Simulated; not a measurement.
# C₇H₁₀: one molecule under many settings

Aim: run C₇H₁₀ under a spread of inputs, and see what each costs and gives.

Program: an electronic-structure code, Gaussian basis. Level of theory: the settings change from run to run. These are calculated values, not measurements.

**1. The geometry**

An earlier PBE0-D4 in a triple-zeta def2 set relaxation fixed the geometry.

17 atoms, charge 0, spin multiplicity 1.

Atoms are counted from 1 here; the program's logs count them from 0.

Bond lengths: C1–C2 1.532 Å, C1–H8 1.093 Å, C1–H9 1.093 Å, C1–H10 1.092 Å, C2–C3 1.532 Å, C2–C4 1.504 Å, C2–C7 1.504 Å, C3–H11 1.093 Å, C3–H12 1.092 Å, C3–H13 1.093 Å, C4–C5 1.339 Å, C4–H14 1.083 Å, C5–C6 1.463 Å, C5–H15 1.083 Å, C6–C7 1.339 Å, C6–H16 1.083 Å, C7–H17 1.083 Å. Angles: C2–C1–H8 110.5°, C2–C1–H9 110.5°, C2–C1–H10 110.8°, H8–C1–H9 108.0°, H8–C1–H10 108.4°, H9–C1–H10 108.4°, C1–C2–C3 110.2°, C1–C2–C4 111.2°, C1–C2–C7 111.2°, C3–C2–C4 111.2°, C3–C2–C7 111.2°, C4–C2–C7 101.8°, C2–C3–H11 110.5°, C2–C3–H12 110.8°, C2–C3–H13 110.5°, H11–C3–H12 108.4°, H11–C3–H13 108.0°, H12–C3–H13 108.4° and more.

**2. HSE06/aug-pcseg-2**

Options: unrestricted orbitals, density fitting with cc-pVTZ-jkfit, the search for lower states set to off.

File in.yaml:

```yaml
crystal:
  periodic: [false, false, false]
  atoms:
    - {symbol: C, position_ang: [1.301815, 0.882848, -0.730853]}
    - {symbol: C, position_ang: [0.296527, -0.077392, -0.086069]}
    - {symbol: C, position_ang: [0.925157, -1.464548, 0.084609]}
    - {symbol: C, position_ang: [-0.973964, -0.151821, -0.887020]}
    - {symbol: C, position_ang: [-2.009202, 0.270017, -0.150347]}
    - {symbol: C, position_ang: [-1.524362, 0.652897, 1.175777]}
    - {symbol: C, position_ang: [-0.200745, 0.458799, 1.227871]}
    - {symbol: H, position_ang: [2.196156, 0.975742, -0.109388]}
    - {symbol: H, position_ang: [1.610201, 0.513006, -1.712081]}
    - {symbol: H, position_ang: [0.864871, 1.875128, -0.857599]}
    - {symbol: H, position_ang: [1.227801, -1.870188, -0.884183]}
    - {symbol: H, position_ang: [0.217716, -2.157818, 0.543417]}
    - {symbol: H, position_ang: [1.813751, -1.407447, 0.718513]}
    - {symbol: H, position_ang: [-1.005061, -0.502477, -1.910938]}
    - {symbol: H, position_ang: [-3.042533, 0.325188, -0.468446]}
    - {symbol: H, position_ang: [-2.149159, 1.030692, 1.975092]}
    - {symbol: H, position_ang: [0.451032, 0.647383, 2.071646]}
basis:
  gaussian: {orbitals: aug-pcseg-2, fitting: {mean_field: cc-pVTZ-jkfit}}
magnetization: {spin_polarized: true, initial_magnetization: 0}
hamiltonian: {xc: {name: HSE06}}
scf: {lower_state_search: off}
```

Started as:

```sh
$ dft run in.yaml --threads 2 --pin off --events-out ev --progress --plain --max-ram 22528MiB --backend cuda --devices 0, --max-vram 18GiB
```

Standard output:

```text
Functional definition: HSE06
  name "HSE06"
  cite "Heyd, Scuseria & Ernzerhof, J. Chem. Phys. 118, 8207 (2003) doi:10.1063/1.1564060"
  cite "Krukau, Vydrov, Izmaylov & Scuseria, J. Chem. Phys. 125, 224106 (2006) doi:10.1063/1.2404663"
  cite "Heyd & Scuseria, J. Chem. Phys. 120, 7274 (2004) doi:10.1063/1.1668634"
  cite "Ernzerhof & Perdew, J. Chem. Phys. 109, 3313 (1998) doi:10.1063/1.476928"
  cite "Perdew, Burke & Ernzerhof, Phys. Rev. Lett. 77, 3865 (1996) doi:10.1103/PhysRevLett.77.3865"
  parent pbe
  parameter a = 0.25
  parameter omega = 0.11/bohr
  # The whole range is PBE's own exchange, as in plane waves. The composition of these papers is wPBEh.
  exchange = pbe_x - a*pbe_x_sr(omega) + a*exact_x_sr(omega)
  correlation = pbe_c
these checks for a lower state are left out or cut short: stability, starts, cluster_reference, orbital_swaps, neighbouring_geometries, increment
853 factors; integrals over basis functions are off by at most 7.8e-1 eV
853 factors; integrals over basis functions are off by at most 4.5e-6 eV
mean field evaluation 1: about -7396.4689 eV, gradient 6.0e1 eV
mean field evaluation 2: about -7370.7391 eV, gradient 9.2e1 eV
mean field evaluation 4: about -7413.9972 eV, gradient 8.9e0 eV
mean field evaluation 8: about -7414.3665 eV, gradient 1.5e-1 eV
mean field evaluation 16: about -7414.3666 eV, gradient 1.4e-5 eV
mean field -7414.36661376 eV, -272.4729474174 hartree, gradient 2.1e-6 eV, S^2 0.000000; 0 other end points of the search recorded, 2 dependent functions left out
reference -7414.36669781 eV, -272.4729505062 hartree; 26, 26 occupied and 524, 524 virtual orbitals, 853 factors
Total energy: -7414.36669781 eV, -272.4729505062 hartree
Checks for a lower state left out: stability, starts, cluster_reference, orbital_swaps, neighbouring_geometries, increment
```

Run time: 4.4 s. Hardware: 1 × H100 (card shared with other runs) with 2 threads of AMD EPYC 7R13, shared host; peak host memory 1.1 GiB.

⟨S²⟩ 0.000.

**3. B97/def2-TZVPD**

Set apart from the defaults: finite nuclei, a point charge of 1.00 e beside it.

in.yaml, as its differences from that of step 2:

```diff
@@ -21,5 +21,4 @@
 basis:
-  gaussian: {orbitals: aug-pcseg-2, fitting: {mean_field: cc-pVTZ-jkfit}}
-magnetization: {spin_polarized: true, initial_magnetization: 0}
-hamiltonian: {xc: {name: HSE06}}
-scf: {lower_state_search: off}
+  gaussian: {orbitals: def2-TZVPD, nuclear_model: gaussian, point_charges: [{charge: 1.00, position_ang: [6.014, -0.224, -0.445]}]}
+hamiltonian: {xc: {name: B97}}
+output: {forces: true}
```

Same command.

Standard output:

```text
Functional definition: B97
  name "B97"
  cite "Becke, J. Chem. Phys. 107, 8554 (1997) doi:10.1063/1.475007"
  parameter cx = 0.1943
  parameter cx0 = 0.8094
  parameter cx1 = 0.5073
  parameter cx2 = 0.7481
  parameter css0 = 0.1737
  parameter css1 = 2.3487
  parameter css2 = -2.4868
  parameter cos0 = 0.9454
  parameter cos1 = 0.7471
  parameter cos2 = -4.5961
  exchange = spin_sum(e_x_unif_s*poly(b97_u_x, cx0, cx1, cx2)) + cx*exact_x
  correlation = spin_sum(e_c_pw_same_spin*poly(b97_u_same, css0, css1, css2))
      + integral(e_c_pw_opposite_spin*poly(b97_u_opposite, cos0, cos1, cos2))
1728 factors; their error is unknown
mean field evaluation 1: about -7406.6011 eV, gradient 7.8e1 eV
mean field evaluation 2: about -7390.3008 eV, gradient 1.1e2 eV
mean field evaluation 4: about -7421.2699 eV, gradient 9.7e0 eV
mean field evaluation 8: about -7421.4435 eV, gradient 8.4e-1 eV
mean field evaluation 16: about -7421.4446 eV, gradient 1.4e-4 eV
mean field -7421.44455773 eV, -272.7330570608 hartree, gradient 7.7e-5 eV, S^2 0.000000; 0 other end points of the search recorded, 0 dependent functions left out
the calculation of the forces begins
reference -7421.44459386 eV, -272.7330583884 hartree; 26, 26 occupied and 323, 323 virtual orbitals, 1728 factors
Total energy: -7421.44459386 eV, -272.7330583884 hartree
Atom 0 at     1.301815     0.882848    -0.730853 Å, force     0.055192     0.138598    -0.207777 eV/Å
Atom 1 at     0.296527    -0.077392    -0.086069 Å, force     0.114530    -0.042546     0.032090 eV/Å
Atom 2 at     0.925157    -1.464548     0.084609 Å, force     0.044231    -0.223152    -0.043955 eV/Å
Atom 3 at    -0.973964    -0.151821    -0.887020 Å, force    -0.069693    -0.104546    -0.417019 eV/Å
Atom 4 at    -2.009202     0.270017    -0.150347 Å, force    -0.329904     0.031505    -0.072756 eV/Å
Atom 5 at    -1.524362     0.652897     1.175777 Å, force    -0.222119     0.126367     0.246572 eV/Å
Atom 6 at    -0.200745     0.458799     1.227871 Å, force     0.194739     0.107369     0.335416 eV/Å
Atom 7 at     2.196156     0.975742    -0.109388 Å, force     0.137995     0.067497     0.159136 eV/Å
Atom 8 at     1.610201     0.513006    -1.712081 Å, force     0.003508    -0.005248    -0.127533 eV/Å
Atom 9 at     0.864871     1.875128    -0.857599 Å, force     0.053155     0.048070    -0.012580 eV/Å
Atom 10 at     1.227801    -1.870188    -0.884183 Å, force    -0.004395    -0.077593    -0.080463 eV/Å
Atom 11 at     0.217716    -2.157818     0.543417 Å, force     0.035832    -0.046452     0.016284 eV/Å
Atom 12 at     1.813751    -1.407447     0.718513 Å, force     0.090223    -0.023681     0.138329 eV/Å
Atom 13 at    -1.005061    -0.502477    -1.910938 Å, force    -0.021732    -0.014223    -0.037076 eV/Å
Atom 14 at    -3.042533     0.325188    -0.468446 Å, force    -0.017440    -0.004839    -0.003834 eV/Å
Atom 15 at    -2.149159     1.030692     1.975092 Å, force    -0.014935     0.002952     0.016476 eV/Å
Atom 16 at     0.451032     0.647383     2.071646 Å, force     0.004707     0.013535     0.061933 eV/Å
Dipole moment:    -0.282163     0.001155     0.003763 e Å
```

It took 4.3 s on 1 × H100 (card shared with other runs) with 2 threads of AMD EPYC 7R13, shared host; peak host memory 0.99 GiB.

Largest force 0.436 eV/Å, dipole 1.36 D.

**4. BLYP/def2-SVP**

in.yaml, as its differences from that of step 3:

```diff
@@ -21,4 +21,4 @@
 basis:
-  gaussian: {orbitals: def2-TZVPD, nuclear_model: gaussian, point_charges: [{charge: 1.00, position_ang: [6.014, -0.224, -0.445]}]}
-hamiltonian: {xc: {name: B97}}
+  gaussian: {orbitals: def2-SVP}
+hamiltonian: {xc: {name: BLYP}}
 output: {forces: true}
```

Started as:

```sh
$ dft run in.yaml --threads 2 --pin off --events-out ev --progress --plain --max-ram 22528MiB --backend cpu
```

Standard output:

```text
Functional definition: BLYP
  name "BLYP"
  cite "Becke, Phys. Rev. A 38, 3098 (1988) doi:10.1103/PhysRevA.38.3098"
  cite "Lee, Yang & Parr, Phys. Rev. B 37, 785 (1988) doi:10.1103/PhysRevB.37.785"
  parameter beta = 0.0042
  parameter a = 0.04918
  parameter b = 0.132
  parameter c = 0.2533
  parameter d = 0.349
  exchange = b88_x(beta = beta)
  correlation = lyp_c(a = a, b = b, c = c, d = d)
1686 factors; their error is unknown
mean field evaluation 1: about -7394.2756 eV, gradient 7.9e1 eV
mean field evaluation 2: about -7370.3183 eV, gradient 1.2e2 eV
mean field evaluation 4: about -7411.1220 eV, gradient 1.4e1 eV
mean field evaluation 8: about -7411.4925 eV, gradient 4.0e-1 eV
mean field evaluation 16: about -7411.4928 eV, gradient 9.5e-5 eV
mean field -7411.49284277 eV, -272.3673382817 hartree, gradient 2.4e-5 eV, S^2 0.000000; 0 other end points of the search recorded, 0 dependent functions left out
the calculation of the forces begins
reference -7411.49318155 eV, -272.3673507314 hartree; 26, 26 occupied and 122, 122 virtual orbitals, 1686 factors
Total energy: -7411.49318155 eV, -272.3673507314 hartree
Atom 0 at     1.301815     0.882848    -0.730853 Å, force     0.047416     0.049145    -0.031524 eV/Å
Atom 1 at     0.296527    -0.077392    -0.086069 Å, force     0.114515    -0.030058    -0.033178 eV/Å
Atom 2 at     0.925157    -1.464548     0.084609 Å, force     0.028245    -0.068526     0.009442 eV/Å
Atom 3 at    -0.973964    -0.151821    -0.887020 Å, force     0.370795    -0.263046    -0.585684 eV/Å
Atom 4 at    -2.009202     0.270017    -0.150347 Å, force    -0.694400     0.218242     0.307678 eV/Å
Atom 5 at    -1.524362     0.652897     1.175777 Å, force    -0.764618     0.162899     0.115793 eV/Å
Atom 6 at    -0.200745     0.458799     1.227871 Å, force     0.687007    -0.013542     0.278656 eV/Å
Atom 7 at     2.196156     0.975742    -0.109388 Å, force     0.470142     0.078367     0.280784 eV/Å
Atom 8 at     1.610201     0.513006    -1.712081 Å, force     0.184578    -0.147152    -0.500299 eV/Å
Atom 9 at     0.864871     1.875128    -0.857599 Å, force    -0.168688     0.512231    -0.086219 eV/Å
Atom 10 at     1.227801    -1.870188    -0.884183 Å, force     0.168793    -0.245238    -0.466186 eV/Å
Atom 11 at     0.217716    -2.157818     0.543417 Å, force    -0.312866    -0.386466     0.225968 eV/Å
Atom 12 at     1.813751    -1.407447     0.718513 Å, force     0.454363    -0.019733     0.314873 eV/Å
Atom 13 at    -1.005061    -0.502477    -1.910938 Å, force    -0.015600    -0.188499    -0.549829 eV/Å
Atom 14 at    -3.042533     0.325188    -0.468446 Å, force    -0.568380     0.034817    -0.162233 eV/Å
Atom 15 at    -2.149159     1.030692     1.975092 Å, force    -0.352088     0.205609     0.429338 eV/Å
Atom 16 at     0.451032     0.647383     2.071646 Å, force     0.350785     0.100951     0.452619 eV/Å
Dipole moment:     0.086689    -0.022665    -0.025151 e Å
```

Run time: 2.5 s. Hardware: 2 threads of AMD EPYC 7R13, shared host.

Largest force 0.790 eV/Å, dipole 0.45 D.

**5. BHLYP/6-31G**

Options: coordinates scaled by 0.92, a point charge of -1.00 e beside it, D3(BJ) with three-body dispersion.

File in.yaml:

```yaml
crystal:
  periodic: [false, false, false]
  atoms:
    - {symbol: C, position_ang: [1.197670, 0.812220, -0.672385]}
    - {symbol: C, position_ang: [0.272805, -0.071201, -0.079184]}
    - {symbol: C, position_ang: [0.851144, -1.347384, 0.077840]}
    - {symbol: C, position_ang: [-0.896047, -0.139675, -0.816059]}
    - {symbol: C, position_ang: [-1.848466, 0.248416, -0.138319]}
    - {symbol: C, position_ang: [-1.402413, 0.600666, 1.081715]}
    - {symbol: C, position_ang: [-0.184685, 0.422095, 1.129641]}
    - {symbol: H, position_ang: [2.020463, 0.897683, -0.100637]}
    - {symbol: H, position_ang: [1.481385, 0.471965, -1.575114]}
    - {symbol: H, position_ang: [0.795682, 1.725118, -0.788991]}
    - {symbol: H, position_ang: [1.129577, -1.720573, -0.813449]}
    - {symbol: H, position_ang: [0.200299, -1.985193, 0.499944]}
    - {symbol: H, position_ang: [1.668651, -1.294851, 0.661032]}
    - {symbol: H, position_ang: [-0.924656, -0.462279, -1.758063]}
    - {symbol: H, position_ang: [-2.799131, 0.299173, -0.430970]}
    - {symbol: H, position_ang: [-1.977226, 0.948236, 1.817084]}
    - {symbol: H, position_ang: [0.414949, 0.595593, 1.905915]}
basis:
  gaussian: {orbitals: 6-31G, point_charges: [{charge: -1.00, position_ang: [5.517, -0.309, 0.459]}]}
hamiltonian: {xc: {name: BHLYP}, dispersion: d3bjatm}
output: {forces: true}
```

Launched as before.

Standard output:

```text
Functional definition: BHLYP
  name "BHLYP"
  cite "Becke, J. Chem. Phys. 98, 1372 (1993) doi:10.1063/1.464304"
  cite "Becke, Phys. Rev. A 38, 3098 (1988) doi:10.1103/PhysRevA.38.3098"
  cite "Lee, Yang & Parr, Phys. Rev. B 37, 785 (1988) doi:10.1103/PhysRevB.37.785"
  parameter a = 0.5
  exchange = (1 - a)*b88_x + a*exact_x
  correlation = lyp_c
1209 factors; integrals over basis functions are off by at most 2.0e-4 eV
mean field evaluation 1: about -7402.2821 eV, gradient 5.3e1 eV
mean field evaluation 2: about -7405.5363 eV, gradient 3.9e1 eV
mean field evaluation 4: about -7409.2636 eV, gradient 2.0e0 eV
mean field evaluation 8: about -7410.3123 eV, gradient 2.7e-1 eV
mean field evaluation 16: about -7410.3127 eV, gradient 3.0e-5 eV
mean field -7410.31273482 eV, -272.3239701141 hartree, gradient 3.5e-5 eV, S^2 0.000000; 0 other end points of the search recorded, 0 dependent functions left out
the calculation of the forces begins
reference -7410.31287844 eV, -272.3239753921 hartree; 26, 26 occupied and 57, 57 virtual orbitals, 1209 factors
Total energy: -7410.88028128 eV, -272.3448270618 hartree
Atom 0 at     1.197670     0.812220    -0.672385 Å, force     1.004190     0.903142    -0.512751 eV/Å
Atom 1 at     0.272805    -0.071201    -0.079184 Å, force     1.305468    -0.358975    -0.436358 eV/Å
Atom 2 at     0.851144    -1.347384     0.077840 Å, force     0.646686    -1.269370     0.230831 eV/Å
Atom 3 at    -0.896047    -0.139675    -0.816059 Å, force     2.310276    -2.088997    -4.906183 eV/Å
Atom 4 at    -1.848466     0.248416    -0.138319 Å, force    -6.244140     1.139822     0.401456 eV/Å
Atom 5 at    -1.402413     0.600666     1.081715 Å, force    -5.323070     1.868813     2.930799 eV/Å
Atom 6 at    -0.184685     0.422095     1.129641 Å, force     5.164639     0.129456     2.786095 eV/Å
Atom 7 at     2.020463     0.897683    -0.100637 Å, force     3.127990     0.369420     1.896625 eV/Å
Atom 8 at     1.481385     0.471965    -1.575114 Å, force     1.189438    -1.123639    -3.298350 eV/Å
Atom 9 at     0.795682     1.725118    -0.788991 Å, force    -1.381762     3.490251    -0.517212 eV/Å
Atom 10 at     1.129577    -1.720573    -0.813449 Å, force     1.124931    -1.490617    -3.178905 eV/Å
Atom 11 at     0.200299    -1.985193     0.499944 Å, force    -2.353562    -2.529725     1.574956 eV/Å
Atom 12 at     1.668651    -1.294851     0.661032 Å, force     3.056064     0.026348     2.032978 eV/Å
Atom 13 at    -0.924656    -0.462279    -1.758063 Å, force    -0.022184    -1.247144    -3.607058 eV/Å
Atom 14 at    -2.799131     0.299173    -0.430970 Å, force    -3.671298     0.206219    -1.110215 eV/Å
Atom 15 at    -1.977226     0.948236     1.817084 Å, force    -2.222576     1.337441     2.816660 eV/Å
Atom 16 at     0.414949     0.595593     1.905915 Å, force     2.371260     0.630619     2.896417 eV/Å
Dipole moment:     0.370183    -0.045005    -0.002227 e Å
```

Wall time 2.8 s (2 threads of AMD EPYC 7R13, shared host).

Largest force 6.360 eV/Å, dipole 1.79 D.

**6. r2SCAN0/x2c-TZVPPall**

Options: multiplicity 3, a grid of angular degree 23, finite nuclei, D3(BJ) with three-body dispersion, high accuracy.

File in.yaml:

```yaml
crystal:
  periodic: [false, false, false]
  atoms:
    - {symbol: C, position_ang: [1.301815, 0.882848, -0.730853]}
    - {symbol: C, position_ang: [0.296527, -0.077392, -0.086069]}
    - {symbol: C, position_ang: [0.925157, -1.464548, 0.084609]}
    - {symbol: C, position_ang: [-0.973964, -0.151821, -0.887020]}
    - {symbol: C, position_ang: [-2.009202, 0.270017, -0.150347]}
    - {symbol: C, position_ang: [-1.524362, 0.652897, 1.175777]}
    - {symbol: C, position_ang: [-0.200745, 0.458799, 1.227871]}
    - {symbol: H, position_ang: [2.196156, 0.975742, -0.109388]}
    - {symbol: H, position_ang: [1.610201, 0.513006, -1.712081]}
    - {symbol: H, position_ang: [0.864871, 1.875128, -0.857599]}
    - {symbol: H, position_ang: [1.227801, -1.870188, -0.884183]}
    - {symbol: H, position_ang: [0.217716, -2.157818, 0.543417]}
    - {symbol: H, position_ang: [1.813751, -1.407447, 0.718513]}
    - {symbol: H, position_ang: [-1.005061, -0.502477, -1.910938]}
    - {symbol: H, position_ang: [-3.042533, 0.325188, -0.468446]}
    - {symbol: H, position_ang: [-2.149159, 1.030692, 1.975092]}
    - {symbol: H, position_ang: [0.451032, 0.647383, 2.071646]}
basis:
  gaussian: {orbitals: x2c-TZVPPall, final_grid: {core_spheres: 8, valence_spheres: 7, degree: 23}, nuclear_model: gaussian}
magnetization: {spin_polarized: true, initial_magnetization: 2}
hamiltonian: {xc: {name: r2SCAN0}, dispersion: d3bjatm}
accuracy: high
output: {forces: true}
```

Started as:

```sh
$ dft run in.yaml --threads 2 --pin off --events-out ev --progress --plain --max-ram 22528MiB --backend cuda --devices 0, --max-vram 18GiB
```

Standard output:

```text
Functional definition: r2SCAN0
  name "r2SCAN0"
  cite "Bursch, Neugebauer, Ehlert & Grimme, J. Chem. Phys. 156, 134105 (2022) doi:10.1063/5.0086040"
  cite "Furness, Kaplan, Ning, Perdew & Sun, J. Phys. Chem. Lett. 11, 8208 (2020) doi:10.1021/acs.jpclett.0c02405"
  cite "Furness, Kaplan, Ning, Perdew & Sun, J. Phys. Chem. Lett. 11, 9248 (2020) doi:10.1021/acs.jpclett.0c03077"
  parent r2scan
  parameter a = 0.25
  parameter k0 = 0.174
  parameter k1 = 0.065
  parameter a1 = 4.9479
  exchange = (1 - a)*r2scan_x(k0 = k0, k1 = k1, a1 = a1) + a*exact_x
  correlation = r2scan_c
6434 factors; integrals over basis functions are off by at most 4.3e-8 eV
mean field evaluation 1: about -7406.3140 eV, gradient 5.0e1 eV
mean field evaluation 2: about -7403.1593 eV, gradient 5.6e1 eV
mean field evaluation 4: about -7418.5820 eV, gradient 2.9e0 eV
mean field evaluation 8: about -7418.7064 eV, gradient 3.0e-1 eV
mean field evaluation 16: about -7418.7074 eV, gradient 1.2e-3 eV
mean field evaluation 32: about -7418.7074 eV, gradient 1.0e-6 eV
mean field -7418.70736096 eV, -272.6324669347 hartree, gradient 7.7e-8 eV, S^2 2.012933; 2 other end points of the search recorded, 0 dependent functions left out
the calculation of the forces begins
reference -7418.70736397 eV, -272.6324670455 hartree; 27, 25 occupied and 330, 332 virtual orbitals, 6434 factors
Total energy: -7418.85085077 eV, -272.6377400880 hartree
Relativity: scalar
Atom 0 at     1.301815     0.882848    -0.730853 Å, force     0.205439    -0.051725    -0.060176 eV/Å
Atom 1 at     0.296527    -0.077392    -0.086069 Å, force     0.888782    -0.232726    -0.257739 eV/Å
Atom 2 at     0.925157    -1.464548     0.084609 Å, force     0.204653    -0.054982    -0.058970 eV/Å
Atom 3 at    -0.973964    -0.151821    -0.887020 Å, force     3.551339    -1.368782    -2.302073 eV/Å
Atom 4 at    -2.009202     0.270017    -0.150347 Å, force    -2.972012     2.562010     6.004512 eV/Å
Atom 5 at    -1.524362     0.652897     1.175777 Å, force    -6.371204    -0.122315    -3.292844 eV/Å
Atom 6 at    -0.200745     0.458799     1.227871 Å, force     4.391923    -0.705143    -0.003430 eV/Å
Atom 7 at     2.196156     0.975742    -0.109388 Å, force    -0.086145     0.017521    -0.082170 eV/Å
Atom 8 at     1.610201     0.513006    -1.712081 Å, force    -0.020891     0.069048     0.096305 eV/Å
Atom 9 at     0.864871     1.875128    -0.857599 Å, force     0.060905    -0.174540     0.028129 eV/Å
Atom 10 at     1.227801    -1.870188    -0.884183 Å, force    -0.029937     0.012829     0.115834 eV/Å
Atom 11 at     0.217716    -2.157818     0.543417 Å, force     0.109791     0.129861    -0.077634 eV/Å
Atom 12 at     1.813751    -1.407447     0.718513 Å, force    -0.095171    -0.038695    -0.062613 eV/Å
Atom 13 at    -1.005061    -0.502477    -1.910938 Å, force     0.052948     0.061630     0.201802 eV/Å
Atom 14 at    -3.042533     0.325188    -0.468446 Å, force     0.177133     0.034644     0.181478 eV/Å
Atom 15 at    -2.149159     1.030692     1.975092 Å, force     0.023186    -0.086943    -0.239623 eV/Å
Atom 16 at     0.451032     0.647383     2.071646 Å, force    -0.090738    -0.051692    -0.190788 eV/Å
Dipole moment:     0.029113    -0.007616    -0.008447 e Å
```

It took 13 s on 1 × H100 (card shared with other runs) with 2 threads of AMD EPYC 7R13, shared host; peak host memory 1.6 GiB.

Largest force 7.173 eV/Å, dipole 0.15 D, ⟨S²⟩ 2.013.

(Continued in part 2 of 2.)
